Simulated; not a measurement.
# AlHCl4: a trial structure relaxed, part 2 of 4

Where does this trial cell of AlHCl4 go when cell and atoms are let free?

DFT PBE, scalar-relativistic, plane waves, PAW.

## Step 3: Rough relaxation on the coarse mesh

input.yaml reads:

```yaml
crystal:
  lattice:
    - [6.01064337, 0.0, 0.0]
    - [-3.00532168, 5.20536985, 0.0]
    - [0.0, 0.0, 4.61286184]
  atoms:
    - { symbol: Al, position: [0.66666667, 0.33333333, 0.0] }
    - { symbol: H, position: [0.0, 0.0, 0.0] }
    - { symbol: Cl, position: [0.33333333, 0.66666667, 0.0] }
    - { symbol: Cl, position: [0.16841717, 0.33683433, 0.5] }
    - { symbol: Cl, position: [0.66316567, 0.83158283, 0.5] }
    - { symbol: Cl, position: [0.16841717, 0.83158283, 0.5] }
basis:
  ecutwfc: 420
kpoints:
  mp_grid: { grid: [3, 3, 4] }
hamiltonian:
  xc: pbe
scf:
  occupations: { method: gaussian, width: 0.1 }
  lower_state_search: "off"
output:
  forces: true
  stress: true
  eigenvalues: true
relax:
  adjacent_minimum: "off"
  f_tol: 0.04
  max_steps: 70
  cell: { stress_tol: 0.4 }
```

Run with:

```bash
$ dft run input.yaml --threads 1 --pin off --max-ram 2560MiB --backend cpu --events-out ev --progress --plain --runs-dir out
```

The log of the run:

```text
Warning: RAYON_NUM_THREADS=1 ignored (pool sized by the plan → 1); use --threads N
Engine: dft, x86_64-unknown-linux-gnu
Pseudopotentials: kind: paw
Pseudopotential: Al, paw, valence charge 3, recommended cutoff 420 eV (normal), Al.paw
Pseudopotential: H, paw, valence charge 1, recommended cutoff 420 eV (normal), H.paw
Pseudopotential: Cl, paw, valence charge 7, recommended cutoff 420 eV (normal), Cl.paw
Functional definition: PBE
  parameter kappa = 0.804
  parameter beta = 0.06672455060314922
  exchange = pbe_x(kappa = kappa, mu = beta*pi^2/3)
  correlation = pbe_c(beta = beta)
Crystal: 6 atoms, lattice volume = 144.325 Å³
Basis set: ecut = 420 eV, 2841 PW (Γ), exchange–correlation on 90×90×64 points (8 copies of the dense FFT grid, shifted against one another)
Bands: 22, of which v1, the nominal top of the filled ones, is band 16 counted from 1 (15 counted from 0)
Symmetry: 12 space group operations
Space group: P-6m2 (ITA 187), of the structure as read, at distance tolerance 5.2e-5 Å
k-points: 9 of 36 (time reversal used)
Non-local potential: Al, projectors of the file, l = 0: 2, l = 1: 2, l = 2: 1
Non-local potential: H, projectors of the file, l = 0: 2, l = 1: 1
Non-local potential: Cl, projectors of the file, l = 0: 2, l = 1: 2, l = 2: 2
PAW form: soft (Blöchl's): semilocal exchange-correlation on the pseudo side does not see the compensation charge
PAW one-centre angular grid: Al, 110 points (default); XC on 64 Gauss nodes
PAW one-centre angular grid: H, 110 points (default); XC on 64 Gauss nodes
PAW one-centre angular grid: Cl, 110 points (default); XC on 64 Gauss nodes
Initial density: superposition of atomic densities (neutral atoms: chi_scale 0, normalization atom), corrected by the library's trained network
Initial wavefunctions: pseudopotential atomic-orbital guess
Functional: x = pbe(κ = 0.804, μ = 0.2195149727645171), c = pbe(β = 0.06672455060314922)
SCF iter   1: F=—  HF=-4866.317988 eV  |F-HF|=—  |Δ(HF+E_count)|=         —  Δρ=1.37e-2  dr2=6.64e-1  ethr=1.77e-3  ⟨swp⟩=8.1  Hψ=1053  notcnv=0
preconditioner: auto → Kerker (q_TF=auto, 2.123 Å⁻¹)  [metal: Δε(μ)=0.025 eV  Ē_g=8.289 eV  σ=0.100 eV  W_gap=0.14  n_scr=26 (ndim 8)  ℏωp=17.5 eV  f_vac=0.004  D(μ)=6.86/eV (n_scr^D=58)]
SCF iter   2: F=—  HF=-4866.267626 eV  |F-HF|=—  |Δ(HF+E_count)|=   5.04e-2  Δρ=6.24e-3  dr2=1.50e-1  ethr=1.77e-3  ⟨swp⟩=1.0  Hψ=270  notcnv=0
SCF iter   3: F=—  HF=-4866.252866 eV  |F-HF|=—  |Δ(HF+E_count)|=   1.48e-2  Δρ=1.65e-3  dr2=7.68e-3  ethr=4.69e-4  ⟨swp⟩=1.0  Hψ=194  notcnv=0
SCF iter   4: F=—  HF=-4866.252934 eV  |F-HF|=—  |Δ(HF+E_count)|=   6.79e-5  Δρ=5.45e-4  dr2=1.52e-3  ethr=2.40e-5  ⟨swp⟩=2.3  Hψ=257  notcnv=0
SCF iter   5: F=—  HF=-4866.252798 eV  |F-HF|=—  |Δ(HF+E_count)|=   1.35e-4  Δρ=4.72e-4  dr2=6.20e-4  ethr=4.76e-6  ⟨swp⟩=2.3  Hψ=268  notcnv=0
SCF iter   6: F=—  HF=-4866.252771 eV  |F-HF|=—  |Δ(HF+E_count)|=   2.69e-5  Δρ=7.80e-5  dr2=3.38e-5  ethr=1.94e-6  ⟨swp⟩=1.1  Hψ=195  notcnv=0
SCF iter   7: F=—  HF=-4866.252803 eV  |F-HF|=—  |Δ(HF+E_count)|=   3.22e-5  Δρ=2.73e-5  dr2=1.96e-6  ethr=1.05e-7  ⟨swp⟩=2.0  Hψ=271  notcnv=0
SCF iter   8: F=—  HF=-4866.252804 eV  |F-HF|=—  |Δ(HF+E_count)|=   9.39e-7  Δρ=1.18e-5  dr2=2.98e-7  ethr=6.12e-9  ⟨swp⟩=2.1  Hψ=291  notcnv=0
SCF iter   9: F=-4866.252805 eV  HF=-4866.252805 eV  |F-HF|=3.36e-9  |Δ(HF+E_count)|=   1.07e-7  Δρ=2.42e-6  dr2=1.48e-8  ethr=3.13e-10  ⟨swp⟩=7.6  Hψ=926  notcnv=0
SCF 1 converged in 9 iterations: F = -4866.252805 eV  dr2 = 1.48e-8
relax step   1: F+E_penalty+E_count = -4866.25280454 eV  Δ(F+E_penalty+E_count) = +0.000e0 eV  max|allowed force component| = 5.314e-1 eV/Å  Δτ_max = 0.0000 Å  P = -0.203 GPa  Ω = 144.325 Å³  (9 SCF iters, dr2 threshold 1.00e-7 eV, accepted)
Crystal: 6 atoms, lattice volume = 141.946 Å³
Basis set: ecut = 420 eV, 2775 PW (Γ), exchange–correlation on 90×90×64 points (8 copies of the dense FFT grid, shifted against one another)
Initial density: handed on by an earlier stage of this run
Initial wavefunctions: those handed on with the density
iter 1 solved again at ethr=6.65e-4 eV; its pass at ethr=3.10e-3 eV (dr2=2.13e-1 eV) is discarded
SCF iter   1: F=—  HF=-4866.374059 eV  |F-HF|=—  |Δ(HF+E_count)|=         —  Δρ=9.31e-3  dr2=2.12e-1  ethr=6.65e-4  ⟨swp⟩=1.1  Hψ=1185  notcnv=0
preconditioner: auto → Kerker (q_TF=auto, 2.128 Å⁻¹)  [metal: Δε(μ)=0.023 eV  Ē_g=8.396 eV  σ=0.100 eV  W_gap=0.13  n_scr=26 (ndim 8)  ℏωp=17.6 eV  f_vac=0.001  D(μ)=8.36/eV (n_scr^D=82)]
SCF iter   2: F=—  HF=-4866.348546 eV  |F-HF|=—  |Δ(HF+E_count)|=   2.55e-2  Δρ=3.29e-3  dr2=3.59e-2  ethr=6.62e-4  ⟨swp⟩=1.0  Hψ=198  notcnv=0
SCF iter   3: F=—  HF=-4866.343667 eV  |F-HF|=—  |Δ(HF+E_count)|=   4.88e-3  Δρ=1.18e-3  dr2=2.66e-3  ethr=1.12e-4  ⟨swp⟩=1.0  Hψ=198  notcnv=0
SCF iter   4: F=—  HF=-4866.343348 eV  |F-HF|=—  |Δ(HF+E_count)|=   3.20e-4  Δρ=4.88e-4  dr2=1.23e-3  ethr=8.31e-6  ⟨swp⟩=1.3  Hψ=209  notcnv=0
SCF iter   5: F=—  HF=-4866.343193 eV  |F-HF|=—  |Δ(HF+E_count)|=   1.55e-4  Δρ=1.48e-4  dr2=5.96e-5  ethr=3.84e-6  ⟨swp⟩=1.0  Hψ=198  notcnv=0
SCF iter   6: F=—  HF=-4866.343215 eV  |F-HF|=—  |Δ(HF+E_count)|=   2.28e-5  Δρ=7.34e-5  dr2=1.52e-5  ethr=1.86e-7  ⟨swp⟩=2.9  Hψ=321  notcnv=0
SCF iter   7: F=—  HF=-4866.343215 eV  |F-HF|=—  |Δ(HF+E_count)|=   8.25e-7  Δρ=1.63e-5  dr2=6.34e-7  ethr=4.74e-8  ⟨swp⟩=1.8  Hψ=205  notcnv=0
SCF iter   8: F=-4866.343215 eV  HF=-4866.343215 eV  |F-HF|=3.27e-8  |Δ(HF+E_count)|=   5.59e-8  Δρ=5.48e-6  dr2=7.99e-8  ethr=1.87e-9  ⟨swp⟩=5.8  Hψ=830  notcnv=0
SCF 2 converged in 8 iterations: F = -4866.343215 eV  dr2 = 7.99e-8
relax step   2: F+E_penalty+E_count = -4866.34321462 eV  Δ(F+E_penalty+E_count) = -9.041e-2 eV  max|allowed force component| = 1.681e-1 eV/Å  Δτ_max = 0.0795 Å  P = -0.190 GPa  Ω = 141.946 Å³  energy of the carried Pulay correction = +1.708e-4 eV  (8 SCF iters, dr2 threshold 6.00e-7 eV, accepted)
Crystal: 6 atoms, lattice volume = 139.623 Å³
Basis set: ecut = 420 eV, 2739 PW (Γ), exchange–correlation on 90×90×64 points (8 copies of the dense FFT grid, shifted against one another)
iter 1 solved again at ethr=4.01e-4 eV; its pass at ethr=3.10e-3 eV (dr2=1.28e-1 eV) is discarded
SCF iter   1: F=—  HF=-4866.381603 eV  |F-HF|=—  |Δ(HF+E_count)|=         —  Δρ=7.18e-3  dr2=1.27e-1  ethr=4.01e-4  ⟨swp⟩=1.0  Hψ=1173  notcnv=0
preconditioner: auto → Kerker (q_TF=auto, 2.134 Å⁻¹)  [metal: Δε(μ)=0.049 eV  Ē_g=8.502 eV  σ=0.100 eV  W_gap=0.26  n_scr=26 (ndim 8)  ℏωp=17.8 eV  f_vac=0.001  D(μ)=7.01/eV (n_scr^D=70)]
SCF iter   2: F=—  HF=-4866.363783 eV  |F-HF|=—  |Δ(HF+E_count)|=   1.78e-2  Δρ=3.13e-3  dr2=3.22e-2  ethr=3.97e-4  ⟨swp⟩=1.0  Hψ=198  notcnv=0
SCF iter   3: F=—  HF=-4866.358997 eV  |F-HF|=—  |Δ(HF+E_count)|=   4.79e-3  Δρ=1.37e-3  dr2=2.85e-3  ethr=1.01e-4  ⟨swp⟩=1.0  Hψ=198  notcnv=0
SCF iter   4: F=—  HF=-4866.359002 eV  |F-HF|=—  |Δ(HF+E_count)|=   4.94e-6  Δρ=8.05e-4  dr2=2.42e-3  ethr=8.92e-6  ⟨swp⟩=2.8  Hψ=340  notcnv=0
SCF iter   5: F=—  HF=-4866.358805 eV  |F-HF|=—  |Δ(HF+E_count)|=   1.97e-4  Δρ=4.75e-4  dr2=7.73e-4  ethr=7.57e-6  ⟨swp⟩=1.0  Hψ=198  notcnv=0
SCF iter   6: F=—  HF=-4866.358722 eV  |F-HF|=—  |Δ(HF+E_count)|=   8.34e-5  Δρ=1.45e-4  dr2=7.33e-5  ethr=2.42e-6  ⟨swp⟩=1.0  Hψ=198  notcnv=0
SCF iter   7: F=—  HF=-4866.358736 eV  |F-HF|=—  |Δ(HF+E_count)|=   1.44e-5  Δρ=3.18e-5  dr2=2.87e-6  ethr=2.29e-7  ⟨swp⟩=1.0  Hψ=198  notcnv=0
SCF iter   8: F=-4866.358736 eV  HF=-4866.358736 eV  |F-HF|=1.29e-8  |Δ(HF+E_count)|=   2.41e-7  Δρ=3.93e-6  dr2=5.90e-8  ethr=1.87e-9  ⟨swp⟩=6.2  Hψ=855  notcnv=0
SCF 3 converged in 8 iterations: F = -4866.358736 eV  dr2 = 5.90e-8
relax step   3: F+E_penalty+E_count = -4866.35873641 eV  Δ(F+E_penalty+E_count) = -1.552e-2 eV  max|allowed force component| = 3.236e-2 eV/Å  Δτ_max = 0.0391 Å  P = +0.086 GPa  Ω = 139.623 Å³  energy of the carried Pulay correction = +3.403e-4 eV  (8 SCF iters, dr2 threshold 6.00e-7 eV, accepted)
[... from here on, the SCF cycles and remarks between the steps are left out ...]
relax step   4: F+E_penalty+E_count = -4866.36976155 eV  Δ(F+E_penalty+E_count) = -1.103e-2 eV  max|allowed force component| = 1.485e-1 eV/Å  Δτ_max = 0.0037 Å  P = +0.067 GPa  Ω = 139.305 Å³  energy of the carried Pulay correction = +3.638e-4 eV  (6 SCF iters, dr2 threshold 6.00e-7 eV, accepted)
relax step   5: F+E_penalty+E_count = -4866.41064677 eV  Δ(F+E_penalty+E_count) = -4.089e-2 eV  max|allowed force component| = 3.477e-1 eV/Å  Δτ_max = 0.0070 Å  P = +0.186 GPa  Ω = 138.105 Å³  energy of the carried Pulay correction = +4.527e-4 eV  (6 SCF iters, dr2 threshold 6.00e-7 eV, accepted)
relax step   6: F+E_penalty+E_count = -4866.49968175 eV  Δ(F+E_penalty+E_count) = -8.903e-2 eV  max|allowed force component| = 2.543e-1 eV/Å  Δτ_max = 0.0358 Å  P = +0.085 GPa  Ω = 137.403 Å³  energy of the carried Pulay correction = +5.050e-4 eV  (6 SCF iters, dr2 threshold 6.00e-7 eV, accepted)
relax step   7: F+E_penalty+E_count = -4866.66112997 eV  Δ(F+E_penalty+E_count) = -1.614e-1 eV  max|allowed force component| = 4.919e-1 eV/Å  Δτ_max = 0.0016 Å  P = +0.541 GPa  Ω = 134.159 Å³  energy of the carried Pulay correction = +7.503e-4 eV  (8 SCF iters, dr2 threshold 6.00e-7 eV, accepted)
relax step   8: F+E_penalty+E_count = -4866.88243790 eV  Δ(F+E_penalty+E_count) = -2.213e-1 eV  max|allowed force component| = 2.581e-1 eV/Å  Δτ_max = 0.0338 Å  P = +0.752 GPa  Ω = 133.147 Å³  energy of the carried Pulay correction = +8.280e-4 eV  (7 SCF iters, dr2 threshold 6.00e-7 eV, accepted)
relax step   9: F+E_penalty+E_count = -4867.09771910 eV  Δ(F+E_penalty+E_count) = -2.153e-1 eV  max|allowed force component| = 2.891e-1 eV/Å  Δτ_max = 0.0051 Å  P = +1.151 GPa  Ω = 132.395 Å³  energy of the carried Pulay correction = +8.861e-4 eV  (8 SCF iters, dr2 threshold 6.00e-7 eV, accepted)
relax step  10: F+E_penalty+E_count = -4867.28598283 eV  Δ(F+E_penalty+E_count) = -1.883e-1 eV  max|allowed force component| = 2.090e-1 eV/Å  Δτ_max = 0.0102 Å  P = +1.379 GPa  Ω = 132.939 Å³  energy of the carried Pulay correction = +8.441e-4 eV  (7 SCF iters, dr2 threshold 6.00e-7 eV, accepted)
relax step  11: F+E_penalty+E_count = -4867.40153220 eV  Δ(F+E_penalty+E_count) = -1.155e-1 eV  max|allowed force component| = 2.428e-1 eV/Å  Δτ_max = 0.0284 Å  P = +0.923 GPa  Ω = 136.864 Å³  energy of the carried Pulay correction = +5.453e-4 eV  (10 SCF iters, dr2 threshold 6.00e-7 eV, accepted)
relax step  12: F+E_penalty+E_count = -4867.44178116 eV  Δ(F+E_penalty+E_count) = -4.025e-2 eV  max|allowed force component| = 5.313e-1 eV/Å  Δτ_max = 0.0412 Å  P = +0.859 GPa  Ω = 139.881 Å³  energy of the carried Pulay correction = +3.214e-4 eV  (9 SCF iters, dr2 threshold 6.00e-7 eV, accepted)
relax step  13: F+E_penalty+E_count = -4867.47586614 eV  Δ(F+E_penalty+E_count) = -3.408e-2 eV  max|allowed force component| = 2.825e-3 eV/Å  Δτ_max = 0.0286 Å  P = -0.099 GPa  Ω = 145.476 Å³  energy of the carried Pulay correction = -8.158e-5 eV  (11 SCF iters, dr2 threshold 6.00e-7 eV, accepted)
relax step  14: F+E_penalty+E_count = -4867.57264719 eV  Δ(F+E_penalty+E_count) = -9.678e-2 eV  max|allowed force component| = 2.994e-3 eV/Å  Δτ_max = 0.0000 Å  P = +0.432 GPa  Ω = 145.476 Å³  stress off target by 1.54e0 GPa  SCF on the basis re-selected at this cell (its energy is not comparable with the rows above)  (10 SCF iters)
relax step  15: F+E_penalty+E_count = -4867.61110350 eV  Δ(F+E_penalty+E_count) = -3.846e-2 eV  max|allowed force component| = 5.521e-3 eV/Å  Δτ_max = 0.0005 Å  P = +0.218 GPa  Ω = 150.543 Å³  energy of the carried Pulay correction = -4.466e-4 eV  (9 SCF iters, dr2 threshold 6.00e-7 eV, accepted)
relax step  16: F+E_penalty+E_count = -4867.63086635 eV  Δ(F+E_penalty+E_count) = -1.976e-2 eV  max|allowed force component| = 9.558e-3 eV/Å  Δτ_max = 0.0000 Å  P = +0.163 GPa  Ω = 155.131 Å³  energy of the carried Pulay correction = -9.485e-4 eV  (10 SCF iters, dr2 threshold 6.00e-7 eV, accepted)
relax step  17: F+E_penalty+E_count = -4867.63811721 eV  Δ(F+E_penalty+E_count) = -7.251e-3 eV  max|allowed force component| = 9.395e-5 eV/Å  Δτ_max = 0.0008 Å  P = +0.019 GPa  Ω = 160.336 Å³  energy of the carried Pulay correction = -1.666e-3 eV  (8 SCF iters, dr2 threshold 4.41e-7 eV, accepted)
relax step  18: F+E_penalty+E_count = -4867.63848326 eV  Δ(F+E_penalty+E_count) = -3.660e-4 eV  max|allowed force component| = 1.995e-4 eV/Å  Δτ_max = 0.0001 Å  P = +0.004 GPa  Ω = 161.873 Å³  energy of the carried Pulay correction = -1.907e-3 eV  (9 SCF iters, accepted)
Basis set: ecut = 420 eV, 3149 PW (Γ), exchange–correlation on 72×72×96 points (8 copies of the dense FFT grid, shifted against one another)
iter 1 solved again at ethr=4.22e-7 eV; its pass at ethr=3.10e-3 eV (dr2=1.35e-4 eV) is discarded
SCF iter   1: F=—  HF=-4867.641238 eV  |F-HF|=—  |Δ(HF+E_count)|=         —  Δρ=2.55e-4  dr2=7.80e-5  ethr=4.22e-7  ⟨swp⟩=3.0  Hψ=1599  notcnv=0
preconditioner: auto → LDOS  [metal: Δε(μ)=0.018 eV  Ē_g=8.755 eV  σ=0.100 eV  W_gap=0.10  n_scr=22 (ndim 8)  ℏωp=16.5 eV  f_vac=0.027  D(μ)=15.94/eV (n_scr^D=206)  β→1.0]
SCF iter   2: F=—  HF=-4867.642166 eV  |F-HF|=—  |Δ(HF+E_count)|=   9.27e-4  Δρ=7.43e-5  dr2=1.61e-5  ethr=2.44e-7  ⟨swp⟩=2.0  Hψ=234  notcnv=0
SCF iter   3: F=—  HF=-4867.642165 eV  |F-HF|=—  |Δ(HF+E_count)|=   1.01e-6  Δρ=4.76e-5  dr2=6.53e-6  ethr=5.03e-8  ⟨swp⟩=1.0  Hψ=198  notcnv=0
SCF iter   4: F=—  HF=-4867.642170 eV  |F-HF|=—  |Δ(HF+E_count)|=   5.34e-6  Δρ=2.41e-5  dr2=1.62e-6  ethr=2.04e-8  ⟨swp⟩=1.0  Hψ=198  notcnv=0
SCF iter   5: F=—  HF=-4867.642169 eV  |F-HF|=—  |Δ(HF+E_count)|=   5.47e-7  Δρ=6.79e-6  dr2=1.37e-7  ethr=5.05e-9  ⟨swp⟩=1.0  Hψ=198  notcnv=0
SCF iter   6: F=—  HF=-4867.642169 eV  |F-HF|=—  |Δ(HF+E_count)|=   6.67e-9  Δρ=4.26e-6  dr2=7.04e-8  ethr=4.29e-10  ⟨swp⟩=1.3  Hψ=234  notcnv=0
SCF iter   7: F=—  HF=-4867.642169 eV  |F-HF|=—  |Δ(HF+E_count)|=   8.12e-9  Δρ=3.21e-6  dr2=3.88e-8  ethr=2.20e-10  ⟨swp⟩=1.6  Hψ=258  notcnv=0
SCF iter   8: F=—  HF=-4867.642169 eV  |F-HF|=—  |Δ(HF+E_count)|=   8.79e-9  Δρ=1.81e-6  dr2=1.16e-8  ethr=1.21e-10  ⟨swp⟩=2.0  Hψ=300  notcnv=0
SCF iter   9: F=-4867.642169 eV  HF=-4867.642169 eV  |F-HF|=2.73e-12  |Δ(HF+E_count)|=   1.28e-9  Δρ=5.15e-7  dr2=9.47e-10  ethr=1.20e-11  ⟨swp⟩=4.1  Hψ=629  notcnv=0
SCF 19 converged in 9 iterations: F = -4867.642169 eV  dr2 = 9.47e-10
relax step  19: F+E_penalty+E_count = -4867.64216941 eV  Δ(F+E_penalty+E_count) = -3.686e-3 eV  max|allowed force component| = 1.180e-4 eV/Å  Δτ_max = 0.0000 Å  P = +0.017 GPa  Ω = 161.873 Å³  stress off target by 7.09e-2 GPa  SCF on the basis re-selected at this cell (its energy is not comparable with the rows above)  (9 SCF iters)
basis re-selected at this cell: Δ(F+E_penalty+E_count) = -3.686e-3 eV, ΔP = +0.012 GPa vs the last step (what re-selecting the basis moved, of the pressure what is left beyond the Pulay correction that the steps carried, after the strain that the cell walked since its last selection, with what the two solves' SCF thresholds leave and, on support functions, any second-order correction that the steps lacked; it is no measure of the basis error at this ecutwfc). The dense FFT grid was sized anew with the basis: this SCF ran on 36×36×48 points, the steps before it on 36×36×45, so part of this shift can come from that change (see relax.cell in the input reference). This SCF's stress stands 7.09e-2 GPa from its target on what of the cell is left free (relax.cell.stress_tol is 4.00e-1 GPa) and its largest allowed force component is 1.18e-4 eV/Å (relax.f_tol is 4.00e-2 eV/Å): within both
SCF converged after 9 iterations
Free energy (F): -4867.642169 eV
Harris-Foulkes:  -4867.642169 eV  (|F-HF|=2.73e-12)
Internal energy: -4867.562817 eV  (E = F + TS)
E sigma→0 (E₀):  -4867.602493 eV
Entropy (-TS):   -0.079352 eV (-13.225 meV/atom)
Fermi energy:    0.670273 eV
--- Per-component energies (eV) ---
  E_band       = -144.402519
  E_kinetic    = 664.860371
  E_local      = -1446.781548  (includes V_loc(G=0)·N_el)
  E_nonlocal   = 127.178750
  E_hartree    = 507.959621
  E_xc         = -468.643783
  E_vxc        = -517.060926  (∫ρ·V_xc dr)
  E_paw        = -3101.925004  (= ΣΔE_a)
  E_vpaw       = 11.482432  (= ΣTr[D̂ρ^β])
  E_aug_tail   = -0.000483  (compensation charges beyond the density's cutoff)
  E_ewald      = -1150.210741
  E_smearing   = -0.079352  (= −TS)
  E_closure    = 0.000000  (closes the sum)
  Σ components = -4867.642169   (vs F -4867.642169, Δ=0.00e0)
--- Forces (eV/Å), atoms counted from 1 ---
  atom   1  Al     0.00000000    -0.00000000    -0.00000000
  atom   2  H      0.00000000    -0.00000000    -0.00000000
  atom   3  Cl    -0.00000000     0.00000000     0.00000000
  atom   4  Cl     0.00000000     0.00011805    -0.00000000
  atom   5  Cl    -0.00010223    -0.00005902    -0.00000000
  atom   6  Cl     0.00010223    -0.00005902    -0.00000000
  max |Σ_I F_I| component: 1.39e-17 eV/Å
--- Stress (GPa, compression-positive) ---
       -0.010677       0.000000      -0.000000
        0.000000      -0.010677       0.000000
       -0.000000       0.000000       0.070863
  P = ⅓ Tr σ = 0.0165 GPa (0.165 kbar)
--- Band table (eV; the first three rows and the last of 9) ---
  k-point 0: bands = ["-15.3023", "-13.3835", "-12.2281", "-12.2281", "-5.8452", "-3.2221", "-3.2221", "-2.8952", "-2.2532", "-1.9314", "-1.9314", "-0.9203", "-0.0875", "-0.0875", "1.3035", "2.2484", "3.1243", "3.1243", "4.1719", "4.2384", "4.2384", "6.6854"]
  k-point 1: bands = ["-15.3011", "-13.3861", "-12.2281", "-12.2281", "-5.8467", "-3.2198", "-3.2198", "-2.9128", "-2.0964", "-1.9447", "-1.9447", "-1.0708", "-0.0711", "-0.0711", "1.3045", "2.2485", "3.1254", "3.1254", "3.9099", "4.2227", "4.2227", "7.2626"]
  k-point 2: bands = ["-15.2999", "-13.3887", "-12.2280", "-12.2280", "-5.8482", "-3.2176", "-3.2176", "-2.9281", "-1.9578", "-1.9578", "-1.8680", "-1.2967", "-0.0550", "-0.0550", "1.3056", "2.2485", "3.1266", "3.1266", "3.7113", "4.2079", "4.2079", "7.7660"]
  k-point 8: bands = ["-14.1120", "-14.0973", "-13.3425", "-12.3607", "-3.4429", "-2.9230", "-2.9099", "-2.8633", "-2.3126", "-1.5513", "-1.4213", "-1.1458", "-0.1571", "0.3589", "0.3629", "0.6045", "0.6919", "1.2537", "3.7515", "4.0893", "6.6427", "7.0339"]
--- Relaxed structure (17 steps of the walk, 17 accepted, 2 SCFs on fresh bases) ---
  F+E_penalty+E_count = -4867.64216941 eV   max|allowed force component| = 1.180e-4 eV/Å   (the final SCF, on the basis selected at the relaxed cell)
  cell:  # Å, volume = 161.8730 Å³
    - [5.1187627030643625, -2.458404741472259e-9, -4.4275618842296426e-17]
    - [-2.55938134940314, 4.432978538027243, 2.213780940273271e-17]
    - [-3.3979276436360575e-17, 8.891790796746177e-33, 7.133683385858244]
  atoms:
    - { symbol: Al, position: [0.6666666666666664, 0.33333333333333315, 3.851859888774472e-34] }
    - { symbol: H, position: [-9.81828502294111e-18, -1.132161555110516e-17, 1.4068617245169888e-33] }
    - { symbol: Cl, position: [0.33333333333333326, 0.6666666666666666, -1.2998549254717271e-33] }
    - { symbol: Cl, position: [0.16681992511391017, 0.3336398502278204, 0.5] }
    - { symbol: Cl, position: [0.6663601497721794, 0.8331800748860897, 0.5] }
    - { symbol: Cl, position: [0.16681992511391036, 0.8331800748860898, 0.5] }
```

Run time: 99 s. Hardware: 1 thread of Intel Xeon at 2.70GHz, shared host; peak memory 0.38 GiB.

Step by step:

| step | E - E(step 1) (eV/cell) | largest force component (eV/Å) | pressure (GPa) | volume (Å³) |
| --- | --- | --- | --- | --- |
| 1 | 0.0000 | 0.5314 | -0.20 | 144.33 |
| 2 | -0.0904 | 0.1681 | -0.19 | 141.95 |
| 3 | -0.1059 | 0.0324 | 0.09 | 139.62 |
| 4 | -0.1170 | 0.1485 | 0.07 | 139.30 |
| 5 | -0.1578 | 0.3477 | 0.19 | 138.10 |
| 6 | -0.2469 | 0.2543 | 0.09 | 137.40 |
| 7 | -0.4083 | 0.4919 | 0.54 | 134.16 |
| 8 | -0.6296 | 0.2581 | 0.75 | 133.15 |
| 9 | -0.8449 | 0.2891 | 1.15 | 132.39 |
| 10 | -1.0332 | 0.2090 | 1.38 | 132.94 |
| 11 | -1.1487 | 0.2428 | 0.92 | 136.86 |
| 12 | -1.1890 | 0.5313 | 0.86 | 139.88 |
| 13 | -1.2231 | 0.0028 | -0.10 | 145.48 |
| 14 | -1.3198 | 0.0030 | 0.43 | 145.48 |
| 15 | -1.3583 | 0.0055 | 0.22 | 150.54 |
| 16 | -1.3781 | 0.0096 | 0.16 | 155.13 |
| 17 | -1.3853 | 0.0001 | 0.02 | 160.34 |
| 18 | -1.3857 | 0.0002 | 0.00 | 161.87 |
| 19 | -1.3894 | 0.0001 | 0.02 | 161.87 |

Step 1 is the start. Steps 14, 19 each repeat the geometry before them on a plane-wave basis chosen anew, so the energy can jump there without any move.

|  | before | after | change |
| --- | --- | --- | --- |
| a (Å) | 6.011 | 5.119 | -14.8 % |
| b (Å) | 6.011 | 5.119 | -14.8 % |
| c (Å) | 4.613 | 7.134 | +54.6 % |
| volume (Å³/atom) | 24.05 | 26.98 | +12.2 % |
| shortest distance (Å) | 2.875 | 2.557 | -11.1 % |
| space group (0.01 Å) | P-6m2 | P-6m2 | same |

The end holds layers, chains or molecules that no bond joins, and this functional has no dispersion term, so the space between them comes out too large.

Forces and stress were held to the start's 12 operations: a distortion of lower symmetry was not tested.

(Part 2 of 4 ends here.)
